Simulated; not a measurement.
**CoPtO2 (R-3m): relaxation of the ions in Python**

Where do the atoms of CoPtO2 (R-3m) settle in the given cell? Wanted for CoPtO2 (R-3m): a relaxation of the ions.

Computed with an electronic-structure code, driven from Python. Level of theory: DFT PBE+U, plane waves, PAW.

**1. The structure**

The structure is trigonal, space group R-3m (No. 166). Conventional cell: a = 2.825 Å, b = 2.825 Å, c = 17.818 Å, α = 90.00°, β = 90.00°, γ = 120.00°. Around Co (site symmetry -3m) lie 6 O at 1.90 Å. Pt (site symmetry -3m) is surrounded by 2 O at 2.00 Å. O (site symmetry 3m) has 3 Co at 1.90 Å and 1 Pt at 2.00 Å in its first shell of neighbours.

The script holds or builds the structure itself.

**2. The script**

relax_copto2.py

```python
'''Relax the ions of CoPtO2 at fixed cell.'''

from pathlib import Path
import json

import dft
from ase import Atoms
from ase.io import write
from ase.io.cube import read_cube_data
from ase.units import Bohr
import matplotlib.pyplot as plt
import numpy as np


def main() -> None:
    xtal = (
        dft.Lattice.from_parameters(6.159195, 6.159195, 6.159195, alpha=26.51109, beta=26.51109, gamma=26.51109)
        .atom('Co', (0.5, 0.5, 0.5))
        .atom('Pt', (0.0, 0.0, 0.0))
        .atom('O', (0.88776, 0.88776, 0.88776))
        .atom('O', (0.11224, 0.11224, 0.11224))
        .moments(Co=1.8)
    )

    calc = (
        xtal.calculation()
        .scf(tolerance=1e-10)
        .hubbard('Co', 'd', u_eff=4.0)
        .pseudopotentials('paw')
        .occupations('fermi_dirac', width=0.1)
        .functional('pbe')
        .spin(dft.SpinTreatment.COLLINEAR)
        .kpoints(10)
        .relax()
        .density()
        .output_files(volumetric_format='cube')
    )
    out = calc.run(threads=1, events_out='copto2.ndjson')
    with open('copto2.ndjson') as stream:
        events = [json.loads(line) for line in stream]
    steps = [e['data'] for e in events if e['event'] == 'relax_step']
    rep = out.report
    for s in steps:
        flag = '' if s['accepted'] else '  (rejected)'
        print('step %2d  E = %.5f eV  largest force component = %.4f eV/A%s' % (s['step'], s['lagrangian_ev'], s['allowed_force_max_ev_ang'], flag))

    first, last = steps[0], steps[-1]
    symbols = [site.symbol for site in out.lattice.sites]
    print(f'energy gained {first["lagrangian_ev"] - last["lagrangian_ev"]:.4f} eV in {len(steps) - 1} steps')

    moved = np.linalg.norm(np.array(last['positions_ang']) - np.array(first['positions_ang']), axis=1)
    print('displacement by atom (A):', ' '.join(f'{s}:{d:.3f}' for s, d in zip(symbols, moved)))

    relaxed = Atoms(symbols, positions=[site.position_ang for site in out.lattice.sites], cell=out.lattice.cell_ang, pbc=True)
    write('relaxed.extxyz', relaxed, format='extxyz')

    print('relaxed fractional positions')
    for site in out.lattice.sites:
        print(f'  {site.symbol:2s}', ' '.join(f'{v % 1:8.5f}' for v in np.round(site.position_frac, 5)))

    for key in ('converged', 'n_iterations', 'n_electrons', 'n_kpoints', 'n_pw', 'n_symmetry_ops', 'free_energy_ev', 'fermi_energy_ev'):
        print(f'{key:18s} {rep[key]}')

    field = sum(channel.density_e_per_ang3 for channel in out.density().channels[:2])
    fig, ax = plt.subplots(figsize=(4, 3.4))
    shown = ax.imshow(np.log10(np.clip(field[:, :, 0].T, 1e-3, None)), origin='lower', extent=(0, 1, 0, 1))
    fig.colorbar(shown, label='log10 density (e/A^3)')
    ax.set(xlabel='fraction of grid vector 1', ylabel='fraction of grid vector 2')
    fig.savefig('density_plane.png', dpi=100)
    print(f'plane through the origin: {field[:, :, 0].min():.4f} to {field[:, :, 0].max():.4f} e/A^3')

    # cube files hold the density in electrons per cubic bohr
    folder = Path(out.write_results('cubes'))
    print('\n'.join((folder / 'rho.cube').read_text().splitlines()[: 6 + 4]))
    values, cube_atoms = read_cube_data(str(folder / 'rho.cube'))
    print('electrons from the file:', round(values.mean() * cube_atoms.get_volume() / Bohr ** 3, 3))


if __name__ == '__main__':
    main()
```

**3. Launch**

The run is started by

```console
> python relax_copto2.py
```

What it wrote:

```text
DeckWarning: basis.ecutwfc = 420 eV, auto-derived from the records' recommended cutoffs: set by Co (normal level)
RunWarning: the starting moments were not kept: the SCF closed with an absolute magnetisation of 5.7e-6 μB, where they sum to 1.8 μB in size (1 site). That is at most 0.1 of that sum. Measured as dr2_m measures the in/out step, that magnetisation stands 1.4e-11 eV from none, at or under the dr2_threshold of 1.0e-10 eV: it is no larger than a step whose dr2_m would equal this threshold. The system [...]
step  1  E = -18780.32672 eV  largest force component = 0.2596 eV/A
step  2  E = -18780.32858 eV  largest force component = 0.1187 eV/A
step  3  E = -18780.32907 eV  largest force component = 0.0007 eV/A
step  3  E = -18780.32907 eV  largest force component = 0.0007 eV/A
energy gained 0.0023 eV in 3 steps
displacement by atom (A): Co:0.000 Pt:0.000 O:0.009 O:0.009
relaxed fractional positions
  Co  0.50000  0.50000  0.50000
  Pt  0.00000  0.00000  0.00000
  O   0.88825  0.88825  0.88825
  O   0.11175  0.11175  0.11175
converged          True
n_iterations       10
n_electrons        47.0
n_kpoints          116
n_pw               805
n_symmetry_ops     12
free_energy_ev     -18780.329066105034
fermi_energy_ev    16.54529928983461
plane through the origin: 0.0773 to 11.9765 e/A^3
dft rho
values in e/bohr^3 (x slowest, z fastest)
    4    0.000000    0.000000    0.000000
   20    0.061194   -0.259770    0.000000
   45    0.231451    0.115453    0.000000
   20    0.000000   -0.137093    0.228978
   27   27.000000   16.234903    3.824471    2.289775
   78   78.000000    0.000000    0.000000   -0.000000
    8    8.000000   28.841305    6.794172    4.067786
    8    8.000000    3.628501    0.854769    0.511765
electrons from the file: 47.0
```

(Warnings from the package without file and line, shortened, repeats left out.)

Wall time 6.7 min (1 thread of AMD EPYC 7R43 (Zen 3), shared host); peak memory 1.6 GiB.

File relaxed.extxyz afterwards:

```xyz
4
Lattice="6.159195 0.0 0.0 5.511543204928337 2.749286188855806 0.0 5.511543204928337 1.298359139458101 2.423393920356098" Properties=species:S:1:pos:R:3 pbc="T T T"
Co       8.59114070       2.02382266       1.21169696
Pt       0.00000000       0.00000000      -0.00000000
O       15.26216117       3.59532089       2.15257961
O        1.92012024       0.45232443       0.27081431
```

**4. What the engine kept of the run**

The report of the run holds:

| item | value |
| --- | --- |
| SCF cycles in all | 123 |
| k-points solved | 116 |
| plane waves | 805 |
| bands | 30 |
| valence electrons | 47 |
| free energy (eV) | -18780.32907 |
| Fermi level (eV) | 16.545 |

**5. How the relaxation went**

The steps of the relaxation:

```
step  E - E(step 1) (eV/cell)  largest force component (eV/Å)
   1                   0.0000                          0.2596
   2                  -0.0019                          0.1187
   3                  -0.0023                          0.0007
   3                  -0.0023                          0.0007
```

Step 1 is the start.

(Part 1 of 2 ends here.)
